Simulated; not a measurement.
# BiPbIO2: the cell at several levels of theory

Aim: relax BiPbIO2 in the database structure with PBE-D3(BJ), r2SCAN+rVV10 and PBE-D4 and see how far the functionals disagree on the cell.

Code: an electronic-structure code. PAW datasets, plane waves, zero pressure. Spin-unpolarised throughout; all numbers are computed.

### 1 The structure to begin with

The symmetry is I4mm (No. 107, tetragonal); a = 4.073 Å, c = 13.883 Å in the conventional setting, 23.04 Å³ an atom. Bi has 4 O at 2.31 Å; Pb has 4 O at 2.44 Å; I has 4 Bi at 3.63 Å and 4 Pb at 3.69 Å and 4 O at 3.87 Å and 4 I at 4.07 Å; O has 2 Bi at 2.31 Å and 2 Pb at 2.44 Å.

As a file:

```cif
data_structure
_symmetry_space_group_name_H-M 'P 1'
_symmetry_Int_Tables_number 1
_cell_length_a 7.5155
_cell_length_b 7.5155
_cell_length_c 7.5155
_cell_angle_alpha 148.552
_cell_angle_beta 148.552
_cell_angle_gamma 45.071
_cell_volume 115.18
loop_
_atom_site_label
_atom_site_type_symbol
_atom_site_fract_x
_atom_site_fract_y
_atom_site_fract_z
_atom_site_occupancy
Bi1 Bi 0.33422 0.33422 0.00000 1
Pb1 Pb 0.65957 0.65957 0.00000 1
I1 I 0.99335 0.99335 0.00000 1
O1 O 0.75643 0.25643 0.50000 1
O2 O 0.25643 0.75643 0.50000 1
```

### 2 PBE-D3(BJ): cell and atoms

File input.yaml:

```yaml
crystal:
  lattice:
    - [-2.036731, 2.036731, 6.94164]
    - [2.036731, -2.036731, 6.94164]
    - [2.036731, 2.036731, -6.94164]
  atoms:
    - { symbol: Bi, position: [0.334222, 0.334222, 0.0] }
    - { symbol: Pb, position: [0.659568, 0.659568, 0.0] }
    - { symbol: I, position: [0.993347, 0.993347, 0.0] }
    - { symbol: O, position: [0.756431, 0.256431, 0.5] }
    - { symbol: O, position: [0.256431, 0.756431, 0.5] }
kpoints:
  mp_grid: { grid: [8, 8, 8] }
hamiltonian:
  xc: pbe
  dispersion: d3bj
scf:
  occupations: { method: fermi_dirac, width: 0.02 }
relax:
  f_tol: 0.005
  cell: {}
```

Started as:

```
$ dft run input.yaml --threads 4 --pin off --max-ram 5529MiB --backend cpu --events-out ev --progress --plain --runs-dir out
```

The log of the run:

```text
Warning: RAYON_NUM_THREADS=4 ignored (pool sized by the plan → 4); use --threads N
basis.fft_grid_basis auto: the FFT boxes are laid along the combinations [[1, 0, 1], [0, 1, 1], [0, 0, 1]] of the cell's own vectors, 4.073, 4.073 and 7.516 Å long. The dense box has 30×30×54 points. Along the cell's own vectors, as sized, it would have 54×54×54, 3.24 times as many. Of the 8 symmetry operations that the crystal satisfies within crystal.symmetry.tolerance (time reversal apart; of a slab, those that keep its plane) the dense box along the cell's own vectors carries 8, and the one as laid loses 6 of those. basis.fft_grid_basis: typed keeps the cell's own vectors: state it where this run's energies or levels are differenced outside the engine with another run's, or held beside a run that keeps those vectors.
Engine: dft, x86_64-unknown-linux-gnu
Pseudopotentials: kind: paw
Pseudopotential: Bi, paw, valence charge 15, recommended cutoff 420 eV (normal), Bi.paw
Pseudopotential: Pb, paw, valence charge 14, recommended cutoff 420 eV (normal), Pb.paw
Pseudopotential: I, paw, valence charge 17, recommended cutoff 420 eV (normal), I.paw
Pseudopotential: O, paw, valence charge 6, recommended cutoff 420 eV (normal), O.paw
Functional definition: PBE
  parameter kappa = 0.804
  parameter beta = 0.06672455060314922
  exchange = pbe_x(kappa = kappa, mu = beta*pi^2/3)
  correlation = pbe_c(beta = beta)
Crystal: 5 atoms, lattice volume = 115.183 Å³
Basis set: ecut = 420 eV, 2251 PW (Γ), FFT grids on a1+a3, a2+a3, a3, exchange–correlation on 60×60×108 points (8 copies of the dense FFT grid, shifted against one another)
Bands: 35, of which v1, the nominal top of the filled ones, is band 29 counted from 1 (28 counted from 0)
Symmetry: 8 space group operations
Space group: I4mm (ITA 107), of the structure as read, at distance tolerance 4.9e-5 Å
k-points: 59 of 512 (time reversal used)
Non-local potential: Bi, projectors of the file, l = 0: 2, l = 1: 2, l = 2: 2, l = 3: 2
Non-local potential: Pb, projectors of the file, l = 0: 2, l = 1: 2, l = 2: 2, l = 3: 2
Non-local potential: I, projectors of the file, l = 0: 2, l = 1: 2, l = 2: 2, l = 3: 2
Non-local potential: O, projectors of the file, l = 0: 2, l = 1: 2, l = 2: 1
PAW form: soft (Blöchl's): semilocal exchange-correlation on the pseudo side does not see the compensation charge
PAW one-centre angular grid: Bi, 590 points (default); XC on 64 Gauss nodes
PAW one-centre angular grid: Pb, 590 points (default); XC on 64 Gauss nodes
PAW one-centre angular grid: I, 590 points (default); XC on 64 Gauss nodes
PAW one-centre angular grid: O, 110 points (default); XC on 64 Gauss nodes
Initial density: superposition of atomic densities (neutral atoms: chi_scale 0, normalization atom), corrected by the library's trained network
Initial wavefunctions: pseudopotential atomic-orbital guess
Functional: x = pbe(κ = 0.804, μ = 0.2195149727645171), c = pbe(β = 0.06672455060314922)
SCF iter   1: F=—  HF=-32952.636104 eV  |F-HF|=—  |Δ(HF+E_count)|=         —  Δρ=1.48e-3  dr2=4.02e-3  ethr=1.77e-3  ⟨swp⟩=8.4  Hψ=10111  notcnv=0  defer=2
preconditioner: auto → Resta (q_TF=auto, 2.433 Å⁻¹)  ε∞=3.3  [insulator: Δε(μ)=1.765 eV  Ē_g=15.871 eV  σ=0.020 eV  W_gap=1.00  n_scr=32 (ndim 8)  ℏωp=24.0 eV  f_vac=0.011  D(μ)=0.00/eV (n_scr^D=0)  ε∞_Penn≈3.3]
SCF iter   2: F=—  HF=-32952.635477 eV  |F-HF|=—  |Δ(HF+E_count)|=   6.27e-4  Δρ=8.44e-4  dr2=6.89e-4  ethr=6.94e-6  ⟨swp⟩=2.4  Hψ=4170  notcnv=0  defer=99
SCF iter   3: F=—  HF=-32952.635692 eV  |F-HF|=—  |Δ(HF+E_count)|=   2.15e-4  Δρ=4.88e-4  dr2=2.94e-4  ethr=1.19e-6  ⟨swp⟩=2.0  Hψ=3087  notcnv=0  defer=99
SCF iter   4: F=—  HF=-32952.635726 eV  |F-HF|=—  |Δ(HF+E_count)|=   3.40e-5  Δρ=1.37e-4  dr2=2.36e-5  ethr=5.07e-7  ⟨swp⟩=2.0  Hψ=2495  notcnv=0  defer=99
SCF iter   5: F=—  HF=-32952.635738 eV  |F-HF|=—  |Δ(HF+E_count)|=   1.22e-5  Δρ=3.73e-5  dr2=2.08e-6  ethr=4.07e-8  ⟨swp⟩=2.5  Hψ=3565  notcnv=0  defer=99
SCF iter   6: F=—  HF=-32952.635739 eV  |F-HF|=—  |Δ(HF+E_count)|=   1.15e-6  Δρ=1.23e-5  dr2=2.04e-7  ethr=3.58e-9  ⟨swp⟩=2.5  Hψ=3218  notcnv=0  defer=99
SCF iter   7: F=-32952.635739 eV  HF=-32952.635739 eV  |F-HF|=1.27e-8  |Δ(HF+E_count)|=   2.39e-7  Δρ=2.53e-6  dr2=8.87e-9  ethr=1.72e-10  ⟨swp⟩=5.0  Hψ=7817  notcnv=0
SCF 1 converged in 7 iterations: F = -32952.635739 eV  dr2 = 8.87e-9
relax step   1: F+E_penalty+E_count = -32952.63573942 eV  Δ(F+E_penalty+E_count) = +0.000e0 eV  max|allowed force component| = 1.432e-1 eV/Å  Δτ_max = 0.0000 Å  P = -1.871 GPa  Ω = 115.183 Å³  (7 SCF iters, dr2 threshold 1.00e-7 eV, accepted)
Crystal: 5 atoms, lattice volume = 110.776 Å³
Basis set: ecut = 420 eV, 2187 PW (Γ), FFT grids on a1+a3, a2+a3, a3, exchange–correlation on 60×60×108 points (8 copies of the dense FFT grid, shifted against one another)
Initial density: handed on by an earlier stage of this run
Initial wavefunctions: those handed on with the density
iter 1 solved again at ethr=1.75e-5 eV; its pass at ethr=3.10e-3 eV (dr2=1.02e-2 eV) is discarded
SCF iter   1: F=—  HF=-32952.662401 eV  |F-HF|=—  |Δ(HF+E_count)|=         —  Δρ=2.60e-3  dr2=9.84e-3  ethr=1.75e-5  ⟨swp⟩=2.9  Hψ=11693  notcnv=0
preconditioner: auto → Resta (q_TF=auto, 2.449 Å⁻¹)  ε∞=3.3  [insulator: Δε(μ)=1.776 eV  Ē_g=16.048 eV  σ=0.020 eV  W_gap=1.00  n_scr=32 (ndim 8)  ℏωp=24.4 eV  f_vac=0.005  D(μ)=0.00/eV (n_scr^D=0)  ε∞_Penn≈3.3]
SCF iter   2: F=—  HF=-32952.659898 eV  |F-HF|=—  |Δ(HF+E_count)|=   2.50e-3  Δρ=1.07e-3  dr2=1.78e-3  ethr=1.70e-5  ⟨swp⟩=2.1  Hψ=3805  notcnv=0
SCF iter   3: F=—  HF=-32952.659555 eV  |F-HF|=—  |Δ(HF+E_count)|=   3.43e-4  Δρ=2.96e-4  dr2=1.24e-4  ethr=3.08e-6  ⟨swp⟩=2.0  Hψ=3626  notcnv=0
SCF iter   4: F=—  HF=-32952.659580 eV  |F-HF|=—  |Δ(HF+E_count)|=   2.50e-5  Δρ=4.93e-5  dr2=3.78e-6  ethr=2.14e-7  ⟨swp⟩=2.0  Hψ=2656  notcnv=0
iter 5 did not close the SCF: its close was put off for the readings that it lacked (scf_convergence_deferred on its scf_iter line)
SCF iter   5: F=-32952.659584 eV  HF=-32952.659584 eV  |F-HF|=9.08e-8  |Δ(HF+E_count)|=   3.86e-6  Δρ=1.69e-5  dr2=3.84e-7  ethr=6.52e-9  ⟨swp⟩=2.0  Hψ=3470  notcnv=0
SCF iter   6: F=-32952.659584 eV  HF=-32952.659584 eV  |F-HF|=1.45e-8  |Δ(HF+E_count)|=   2.60e-7  Δρ=4.23e-6  dr2=2.23e-8  ethr=6.62e-10  ⟨swp⟩=3.0  Hψ=9131  notcnv=0
SCF 2 converged in 6 iterations: F = -32952.659584 eV  dr2 = 2.23e-8
relax step   2: F+E_penalty+E_count = -32952.65958386 eV  Δ(F+E_penalty+E_count) = -2.384e-2 eV  max|allowed force component| = 1.864e-1 eV/Å  Δτ_max = 0.0171 Å  P = +0.766 GPa  Ω = 110.776 Å³  energy of the carried Pulay correction = +6.467e-3 eV  (6 SCF iters, dr2 threshold 5.00e-7 eV, accepted)
Crystal: 5 atoms, lattice volume = 111.411 Å³
Basis set: ecut = 420 eV, 2203 PW (Γ), FFT grids on a1+a3, a2+a3, a3, exchange–correlation on 60×60×108 points (8 copies of the dense FFT grid, shifted against one another)
iter 1 solved again at ethr=2.17e-6 eV; its pass at ethr=3.10e-3 eV (dr2=1.26e-3 eV) is discarded
SCF iter   1: F=—  HF=-32952.661989 eV  |F-HF|=—  |Δ(HF+E_count)|=         —  Δρ=9.74e-4  dr2=9.69e-4  ethr=2.17e-6  ⟨swp⟩=2.6  Hψ=10813  notcnv=0
preconditioner: auto → Resta (q_TF=auto, 2.447 Å⁻¹)  ε∞=3.3  [insulator: Δε(μ)=1.758 eV  Ē_g=15.983 eV  σ=0.020 eV  W_gap=1.00  n_scr=32 (ndim 8)  ℏωp=24.4 eV  f_vac=0.008  D(μ)=0.00/eV (n_scr^D=0)  ε∞_Penn≈3.3]
SCF iter   2: F=—  HF=-32952.661772 eV  |F-HF|=—  |Δ(HF+E_count)|=   2.17e-4  Δρ=4.64e-4  dr2=2.64e-4  ethr=1.67e-6  ⟨swp⟩=2.6  Hψ=3398  notcnv=0
SCF iter   3: F=—  HF=-32952.661719 eV  |F-HF|=—  |Δ(HF+E_count)|=   5.27e-5  Δρ=9.08e-5  dr2=1.17e-5  ethr=4.55e-7  ⟨swp⟩=2.0  Hψ=3133  notcnv=0
iter 4 did not close the SCF: its close was put off for the readings that it lacked (scf_convergence_deferred on its scf_iter line)
SCF iter   4: F=-32952.661723 eV  HF=-32952.661722 eV  |F-HF|=3.66e-7  |Δ(HF+E_count)|=   3.08e-6  Δρ=1.72e-5  dr2=3.58e-7  ethr=2.02e-8  ⟨swp⟩=2.1  Hψ=2890  notcnv=0
iter 5 did not close the SCF: its close was put off for the readings that it lacked (scf_convergence_deferred on its scf_iter line)
SCF iter   5: F=-32952.661723 eV  HF=-32952.661723 eV  |F-HF|=1.11e-8  |Δ(HF+E_count)|=   4.22e-7  Δρ=5.60e-6  dr2=3.97e-8  ethr=6.17e-10  ⟨swp⟩=2.0  Hψ=3466  notcnv=0
SCF iter   6: F=-32952.661723 eV  HF=-32952.661723 eV  |F-HF|=3.12e-9  |Δ(HF+E_count)|=   2.47e-8  Δρ=1.43e-6  dr2=2.89e-9  ethr=6.85e-11  ⟨swp⟩=2.0  Hψ=7381  notcnv=0
SCF 3 converged in 6 iterations: F = -32952.661723 eV  dr2 = 2.89e-9
relax step   3: F+E_penalty+E_count = -32952.66172275 eV  Δ(F+E_penalty+E_count) = -2.139e-3 eV  max|allowed force component| = 6.133e-2 eV/Å  Δτ_max = 0.0102 Å  P = -0.052 GPa  Ω = 111.411 Å³  energy of the carried Pulay correction = +5.519e-3 eV  (6 SCF iters, dr2 threshold 5.00e-7 eV, accepted)
[... 12 lines left out ...]
relax step   4: F+E_penalty+E_count = -32952.66177185 eV  Δ(F+E_penalty+E_count) = -4.910e-5 eV  max|allowed force component| = 2.024e-2 eV/Å  Δτ_max = 0.0050 Å  P = -0.055 GPa  Ω = 111.566 Å³  energy of the carried Pulay correction = +5.289e-3 eV  (6 SCF iters, dr2 threshold 2.35e-7 eV, accepted)
[... 12 lines left out ...]
relax step   5: F+E_penalty+E_count = -32952.66208124 eV  Δ(F+E_penalty+E_count) = -3.094e-4 eV  max|allowed force component| = 3.562e-3 eV/Å  Δτ_max = 0.0021 Å  P = -0.002 GPa  Ω = 111.401 Å³  energy of the carried Pulay correction = +5.534e-3 eV  (6 SCF iters, dr2 threshold 2.56e-8 eV, accepted)
[... 12 lines left out ...]
relax step   6: F+E_penalty+E_count = -32952.65731825 eV  Δ(F+E_penalty+E_count) = +4.763e-3 eV  max|allowed force component| = 4.216e-3 eV/Å  Δτ_max = 0.0000 Å  P = -0.069 GPa  Ω = 111.401 Å³  stress off target by 8.37e-2 GPa  SCF on the basis re-selected at this cell (its energy is not comparable with the rows above)  (6 SCF iters)
[... 13 lines left out ...]
relax step   7: F+E_penalty+E_count = -32952.65765476 eV  Δ(F+E_penalty+E_count) = -3.365e-4 eV  max|allowed force component| = 1.734e-3 eV/Å  Δτ_max = 0.0017 Å  P = +0.000 GPa  Ω = 111.213 Å³  energy of the carried Pulay correction = +2.840e-4 eV  (6 SCF iters, dr2 threshold 1.75e-8 eV, accepted)
iter 1 solved again at ethr=5.62e-8 eV; its pass at ethr=3.10e-3 eV (dr2=3.26e-5 eV) is discarded
SCF iter   1: F=—  HF=-32952.657427 eV  |F-HF|=—  |Δ(HF+E_count)|=         —  Δρ=8.41e-6  dr2=1.25e-8  ethr=5.62e-8  ⟨swp⟩=4.0  Hψ=17006  notcnv=0
preconditioner: auto → Resta (q_TF=auto, 2.448 Å⁻¹)  ε∞=3.3  [insulator: Δε(μ)=1.743 eV  Ē_g=15.996 eV  σ=0.020 eV  W_gap=1.00  n_scr=32 (ndim 8)  ℏωp=24.4 eV  f_vac=0.006  D(μ)=0.00/eV (n_scr^D=0)  ε∞_Penn≈3.3]
SCF iter   2: F=—  HF=-32952.657407 eV  |F-HF|=—  |Δ(HF+E_count)|=   2.04e-5  Δρ=4.14e-6  dr2=2.50e-9  ethr=2.16e-11  ⟨swp⟩=2.9  Hψ=4620  notcnv=0
SCF iter   3: F=—  HF=-32952.657407 eV  |F-HF|=—  |Δ(HF+E_count)|=   7.37e-9  Δρ=7.40e-7  dr2=1.95e-10  ethr=4.31e-12  ⟨swp⟩=2.0  Hψ=3776  notcnv=0
iter 4 did not close the SCF: its close was put off for the readings that it lacked (scf_convergence_deferred on its scf_iter line)
SCF iter   4: F=-32952.657407 eV  HF=-32952.657407 eV  |F-HF|=7.28e-12  |Δ(HF+E_count)|=  1.60e-10  Δρ=2.34e-7  dr2=1.69e-11  ethr=1.00e-12  ⟨swp⟩=2.2  Hψ=3646  notcnv=0
iter 5 did not close the SCF: its close was put off for the readings that it lacked (scf_convergence_deferred on its scf_iter line)
SCF iter   5: F=-32952.657407 eV  HF=-32952.657407 eV  |F-HF|=2.91e-11  |Δ(HF+E_count)|=    0.00e0  Δρ=1.84e-8  dr2=3.90e-13  ethr=1.00e-12  ⟨swp⟩=1.0  Hψ=2065  notcnv=0
iter 6 did not close the SCF: its close was put off for the readings that it lacked (scf_convergence_deferred on its scf_iter line)
SCF iter   6: F=-32952.657407 eV  HF=-32952.657407 eV  |F-HF|=1.46e-11  |Δ(HF+E_count)|=  7.28e-12  Δρ=5.70e-9  dr2=4.74e-14  ethr=1.00e-12  ⟨swp⟩=1.0  Hψ=2065  notcnv=0
iter 7 did not close the SCF: its close was put off for the readings that it lacked (scf_convergence_deferred on its scf_iter line)
SCF iter   7: F=-32952.657407 eV  HF=-32952.657407 eV  |F-HF|=0.00e0  |Δ(HF+E_count)|=  1.46e-11  Δρ=1.81e-9  dr2=3.41e-15  ethr=1.00e-12  ⟨swp⟩=1.0  Hψ=2065  notcnv=0
SCF iter   8: F=-32952.657407 eV  HF=-32952.657407 eV  |F-HF|=7.28e-12  |Δ(HF+E_count)|=    0.00e0  Δρ=4.78e-10  dr2=2.77e-16  ethr=1.00e-12  ⟨swp⟩=2.0  Hψ=4807  notcnv=0
SCF 8 converged in 8 iterations: F = -32952.657407 eV  dr2 = 2.77e-16
relax step   8: F+E_penalty+E_count = -32952.65740677 eV  Δ(F+E_penalty+E_count) = +2.480e-4 eV  max|allowed force component| = 1.751e-3 eV/Å  Δτ_max = 0.0000 Å  P = -0.002 GPa  Ω = 111.213 Å³  stress off target by 1.07e-2 GPa  SCF on the basis re-selected at this cell (its energy is not comparable with the rows above)  (8 SCF iters)
basis re-selected at this cell: Δ(F+E_penalty+E_count) = +2.480e-4 eV, ΔP = -0.002 GPa vs the last step (what re-selecting the basis moved, of the pressure what is left beyond the Pulay correction that the steps carried, after the strain that the cell walked since its last selection, with what the two solves' SCF thresholds leave and, on support functions, any second-order correction that the steps lacked; it is no measure of the basis error at this ecutwfc). This SCF's stress stands 1.07e-2 GPa from its target on what of the cell is left free (relax.cell.stress_tol is 5.00e-2 GPa) and its largest allowed force component is 1.75e-3 eV/Å (relax.f_tol is 5.00e-3 eV/Å): within both
SCF converged after 8 iterations
Free energy (F): -32952.657407 eV
Harris-Foulkes:  -32952.657407 eV  (|F-HF|=7.28e-12)
Internal energy: -32952.657407 eV  (E = F + TS)
E sigma→0 (E₀):  -32952.657407 eV
Fermi energy:    9.419999 eV
--- Per-component energies (eV) ---
  E_band       = -480.588088
  E_kinetic    = 1126.961675
  E_local      = -5075.963416  (includes V_loc(G=0)·N_el)
  E_nonlocal   = 920.223434
  E_hartree    = 2124.791518
  E_xc         = -649.034021
  E_vxc        = -594.999527  (∫ρ·V_xc dr)
  E_paw        = -26199.475572  (= ΣΔE_a)
  E_vpaw       = -1106.397777  (= ΣTr[D̂ρ^β])
  E_aug_tail   = 0.004488  (compensation charges beyond the density's cutoff)
  E_ewald      = -5198.689748
  E_disp       = -1.475765  (pairwise vdW)
  E_smearing   = -0.000000  (= −TS)
  E_closure    = 0.000000  (closes the sum)
  Σ components = -32952.657407   (vs F -32952.657407, Δ=0.00e0)
--- Forces (eV/Å), atoms counted from 1 ---
  atom   1  Bi    -0.00000000     0.00000000    -0.00070074
  atom   2  Pb    -0.00000000     0.00000000    -0.00175092
  atom   3  I      0.00000000     0.00000000     0.00144109
  atom   4  O      0.00000000     0.00000000     0.00050526
  atom   5  O     -0.00000000     0.00000000     0.00050526
  max |Σ_I F_I| component: 3.90e-8 eV/Å
--- Stress (GPa, compression-positive) ---
        0.002207       0.000000      -0.000000
        0.000000       0.002207       0.000000
       -0.000000       0.000000      -0.010651
  P = ⅓ Tr σ = -0.0021 GPa (-0.021 kbar)
--- Relaxed structure (6 steps of the walk, 6 accepted, 2 SCFs on fresh bases) ---
  F+E_penalty+E_count = -32952.65740677 eV   max|allowed force component| = 1.751e-3 eV/Å   (the final SCF, on the basis selected at the relaxed cell)
  cell:  # Å, volume = 111.2132 Å³
    - [-2.018944918478359, 2.018944918478359, 6.82098723614667]
    - [2.018944918478359, -2.018944918478359, 6.82098723614667]
    - [2.018944918478359, 2.018944918478359, -6.82098723614667]
  atoms:
    - { symbol: Bi, position: [0.3359297403639469, 0.3359297403639469, 1.4834605945610475e-34] }
    - { symbol: Pb, position: [0.6588505107331344, 0.6588505107331344, 2.414663987800421e-34] }
    - { symbol: I, position: [0.9920414823902024, 0.9920414823902024, 6.520674117661967e-34] }
    - { symbol: O, position: [0.7565886332563582, 0.25658863325635817, 0.5] }
    - { symbol: O, position: [0.25658863325635817, 0.7565886332563582, 0.5] }
```

Wall time 21 s (4 threads of Intel Xeon 6975P-C (Granite Rapids), shared host); peak memory 0.62 GiB.

Ionic steps:

```csv
step,energy change (meV/atom),largest force (eV/Å),pressure (GPa),volume (Å³/atom)
1,0.0,0.1432,-1.87,23.037
2,-4.8,0.1864,0.77,22.155
3,-5.2,0.0613,-0.05,22.282
4,-5.2,0.0202,-0.06,22.313
5,-5.3,0.0036,0.00,22.280
6,-4.3,0.0042,-0.07,22.280
7,-4.4,0.0017,0.00,22.243
8,-4.3,0.0018,0.00,22.243
```

Step 6 solves the same cell on a plane-wave basis chosen anew, so the energy can jump there without a move.

The table lists every geometry solved, with passes on a fresh basis, whose energies don't compare exactly with the rows above.

```
                       before   after   change
                a (Å)   4.073   4.038  -0.87 %
                c (Å)  13.883  13.642  -1.74 %
     volume (Å³/atom)  23.037  22.243  -3.45 %
shortest distance (Å)   2.305   2.291  -0.63 %
          space group    I4mm    I4mm     same
```

(Continued in part 2 of 3.)
